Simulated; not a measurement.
**Re2C: further runs on the relaxed cell**

This session takes Re2C and sets out to measure the bulk modulus from energies at several volumes.

Method: DFT r2SCAN, scalar-relativistic, plane waves, PAW.

1 further run of the same task is left out (set aside as unsound or not needed). Runs told in other sessions of the task aren't counted.

## Step 1: The system as given

The structure is hexagonal, space group P6_3/mmc (No. 194). The conventional cell has a = 2.847 Å, b = 2.847 Å, c = 9.842 Å, α = 90.00°, β = 90.00°, γ = 120.00°. Around Re (site symmetry 3m) lie 3 C at 2.16 Å. C (site symmetry -6m2) is surrounded by 6 Re at 2.16 Å.

Coordinates:

```
CELL_PARAMETERS angstrom
2.84673 0.00000 0.00000
-1.42337 2.46534 0.00000
0.00000 0.00000 9.84202
ATOMIC_POSITIONS crystal
Re 0.33333 0.66667 0.60827
Re 0.66667 0.33333 0.10827
Re 0.66667 0.33333 0.39173
Re 0.33333 0.66667 0.89173
C 0.33333 0.66667 0.25000
C 0.66667 0.33333 0.75000
```

It goes back to an entry of the Materials Project.

It is the result of an earlier relaxation at this level (volume 11.51 Å³/atom; gap on the mesh: none (metal)).

## Step 2: Point at V/V0 = 0.97

Input file input.yaml:

```yaml
crystal:
  lattice:
    - [2.817975336, 0.0, 0.0]
    - [-1.408987668, 2.4404382282, 0.0]
    - [0.0, 0.0, 9.7425993767]
  atoms:
    - { symbol: Re, position: [0.3333333333, 0.6666666667, 0.6082689111] }
    - { symbol: Re, position: [0.6666666667, 0.3333333333, 0.1082689111] }
    - { symbol: Re, position: [0.6666666667, 0.3333333333, 0.3917310889] }
    - { symbol: Re, position: [0.3333333333, 0.6666666667, 0.8917310889] }
    - { symbol: C, position: [0.3333333333, 0.6666666667, 0.25] }
    - { symbol: C, position: [0.6666666667, 0.3333333333, 0.75] }
basis:
  ecutwfc: 500
kpoints:
  mp_grid: { grid: [12, 12, 4] }
hamiltonian:
  xc: r2scan
scf:
  occupations: { method: gaussian, width: 0.1 }
output:
  forces: true
  stress: true
  eigenvalues: true
relax:
  adjacent_minimum: "off"
  f_tol: 0.01
  max_steps: 30
  cell: { stress_tol: 0.1, fix: [volume] }
```

Launch:

```bash
$ dft run input.yaml --threads 2 --pin off --max-ram 5120MiB --backend cpu --events-out ev --progress --plain --runs-dir out
```

## Step 3: The cell scaled to 1.03 of its volume

input.yaml: that of step 2 with these lines changed.

```diff
@@ -2,5 +2,5 @@
   lattice:
-    - [2.817975336, 0.0, 0.0]
-    - [-1.408987668, 2.4404382282, 0.0]
-    - [0.0, 0.0, 9.7425993767]
+    - [2.8749194727, 0.0, 0.0]
+    - [-1.4374597363, 2.4897532972, 0.0]
+    - [0.0, 0.0, 9.9394726084]
   atoms:
@@ -24,2 +24,6 @@
   eigenvalues: true
+  write_density: true
+  write_potential: true
+  elf: true
+  volumetric_format: npy
 relax:
```

## Step 4: The cell scaled to 0.94 of its volume

Input file input.yaml:

```yaml
crystal:
  lattice:
    - [2.7859810503, 0.0, 0.0]
    - [-1.3929905251, 2.412730364, 0.0]
    - [0.0, 0.0, 9.6593749137]
  atoms:
    - { symbol: Re, position: [0.3333333333, 0.6666666667, 0.6081558938] }
    - { symbol: Re, position: [0.6666666667, 0.3333333333, 0.1081558938] }
    - { symbol: Re, position: [0.6666666667, 0.3333333333, 0.3918441062] }
    - { symbol: Re, position: [0.3333333333, 0.6666666667, 0.8918441062] }
    - { symbol: C, position: [0.3333333333, 0.6666666667, 0.25] }
    - { symbol: C, position: [0.6666666667, 0.3333333333, 0.75] }
basis:
  ecutwfc: 500
kpoints:
  mp_grid: { grid: [12, 12, 4] }
hamiltonian:
  xc: r2scan
scf:
  occupations: { method: gaussian, width: 0.1 }
output:
  forces: true
  stress: true
  eigenvalues: true
relax:
  adjacent_minimum: "off"
  f_tol: 0.01
  max_steps: 30
  cell: { stress_tol: 0.1, fix: [volume] }
```

## Step 5: The cell scaled to 1.06 of its volume

Input file input.yaml:

```yaml
crystal:
  lattice:
    - [2.9053527439, 0.0, 0.0]
    - [-1.4526763719, 2.5161092832, 0.0]
    - [0.0, 0.0, 10.0157993133]
  atoms:
    - { symbol: Re, position: [0.3333333333, 0.6666666667, 0.6083877485] }
    - { symbol: Re, position: [0.6666666667, 0.3333333333, 0.1083877485] }
    - { symbol: Re, position: [0.6666666667, 0.3333333333, 0.3916122515] }
    - { symbol: Re, position: [0.3333333333, 0.6666666667, 0.8916122515] }
    - { symbol: C, position: [0.3333333333, 0.6666666667, 0.25] }
    - { symbol: C, position: [0.6666666667, 0.3333333333, 0.75] }
basis:
  ecutwfc: 500
kpoints:
  mp_grid: { grid: [12, 12, 4] }
hamiltonian:
  xc: r2scan
scf:
  occupations: { method: gaussian, width: 0.1 }
output:
  forces: true
  stress: true
  eigenvalues: true
relax:
  adjacent_minimum: "off"
  f_tol: 0.01
  max_steps: 30
  cell: { stress_tol: 0.1, fix: [volume] }
```

## Step 6: Point at V/V0 = 0.91

Input file input.yaml:

```yaml
crystal:
  lattice:
    - [2.7534660109, 0.0, 0.0]
    - [-1.3767330054, 2.3845715139, 0.0]
    - [0.0, 0.0, 9.57325083]
  atoms:
    - { symbol: Re, position: [0.3333333333, 0.6666666667, 0.6080421779] }
    - { symbol: Re, position: [0.6666666667, 0.3333333333, 0.1080421779] }
    - { symbol: Re, position: [0.6666666667, 0.3333333333, 0.3919578221] }
    - { symbol: Re, position: [0.3333333333, 0.6666666667, 0.8919578221] }
    - { symbol: C, position: [0.3333333333, 0.6666666667, 0.25] }
    - { symbol: C, position: [0.6666666667, 0.3333333333, 0.75] }
basis:
  ecutwfc: 500
kpoints:
  mp_grid: { grid: [12, 12, 4] }
hamiltonian:
  xc: r2scan
scf:
  occupations: { method: gaussian, width: 0.1 }
output:
  forces: true
  stress: true
  eigenvalues: true
relax:
  adjacent_minimum: "off"
  f_tol: 0.01
  max_steps: 30
  cell: { stress_tol: 0.1, fix: [volume] }
```

## Step 7: Volume × 1.10

Input file input.yaml:

```yaml
crystal:
  lattice:
    - [2.9442603602, 0.0, 0.0]
    - [-1.4721301801, 2.5498042673, 0.0]
    - [0.0, 0.0, 10.1208676768]
  atoms:
    - { symbol: Re, position: [0.3333333333, 0.6666666667, 0.6085238092] }
    - { symbol: Re, position: [0.6666666667, 0.3333333333, 0.1085238092] }
    - { symbol: Re, position: [0.6666666667, 0.3333333333, 0.3914761908] }
    - { symbol: Re, position: [0.3333333333, 0.6666666667, 0.8914761908] }
    - { symbol: C, position: [0.3333333333, 0.6666666667, 0.25] }
    - { symbol: C, position: [0.6666666667, 0.3333333333, 0.75] }
basis:
  ecutwfc: 500
kpoints:
  mp_grid: { grid: [12, 12, 4] }
hamiltonian:
  xc: r2scan
scf:
  occupations: { method: gaussian, width: 0.1 }
output:
  forces: true
  stress: true
  eigenvalues: true
relax:
  adjacent_minimum: "off"
  f_tol: 0.01
  max_steps: 30
  cell: { stress_tol: 0.1, fix: [volume] }
```

## Step 8: Point at V/V0 = 0.88

Input file input.yaml:

```yaml
crystal:
  lattice:
    - [2.7203742044, 0.0, 0.0]
    - [-1.3601871022, 2.3559131688, 0.0]
    - [0.0, 0.0, 9.4842471237]
  atoms:
    - { symbol: Re, position: [0.3333333333, 0.6666666667, 0.6079347078] }
    - { symbol: Re, position: [0.6666666667, 0.3333333333, 0.1079347078] }
    - { symbol: Re, position: [0.6666666667, 0.3333333333, 0.3920652922] }
    - { symbol: Re, position: [0.3333333333, 0.6666666667, 0.8920652922] }
    - { symbol: C, position: [0.3333333333, 0.6666666667, 0.25] }
    - { symbol: C, position: [0.6666666667, 0.3333333333, 0.75] }
basis:
  ecutwfc: 500
kpoints:
  mp_grid: { grid: [12, 12, 4] }
hamiltonian:
  xc: r2scan
scf:
  occupations: { method: gaussian, width: 0.1 }
output:
  forces: true
  stress: true
  eigenvalues: true
relax:
  adjacent_minimum: "off"
  f_tol: 0.01
  max_steps: 30
  cell: { stress_tol: 0.1, fix: [volume] }
```

(Steps that only read results are left out.)

**Question.** What will these runs give? Wanted: equilibrium volume of the fit; bulk modulus.

The runs gave:

| quantity | value |
| --- | --- |
| equilibrium volume of the fit | 11.51 Å³/atom |
| bulk modulus | 421 GPa |
| its pressure derivative | 4.4 |

The fit puts the minimum at 11.51 Å³/atom with B = 421 GPa and B' = 4.4. Measured bulk modulus of Re2C: 375 GPa (“Novel rhenium carbides at 200 GPa”, 2020, arxiv:2002.01221). This calculation gives 421 GPa (+12.2 %). The calculation is for zero temperature. Spin-orbit coupling is left out for Re.

**Sources of the measured values.**

“Novel rhenium carbides at 200 GPa”, 2020, arxiv:2002.01221 reports, for a bulk crystal of Re2C: bulk modulus 375 ± 15 GPa.

Wall time of the runs with 6 atoms in the input, where recorded: r2SCAN fixed-volume relaxation (7 runs), 51 to 87 s each; r2SCAN cell relaxation, 94 s. They ran on 2 threads of Intel Xeon at 2.5 GHz (Skylake/Cascade Lake). Each time covers all that its run computed. The hosts were shared with other jobs. The program was a development build.
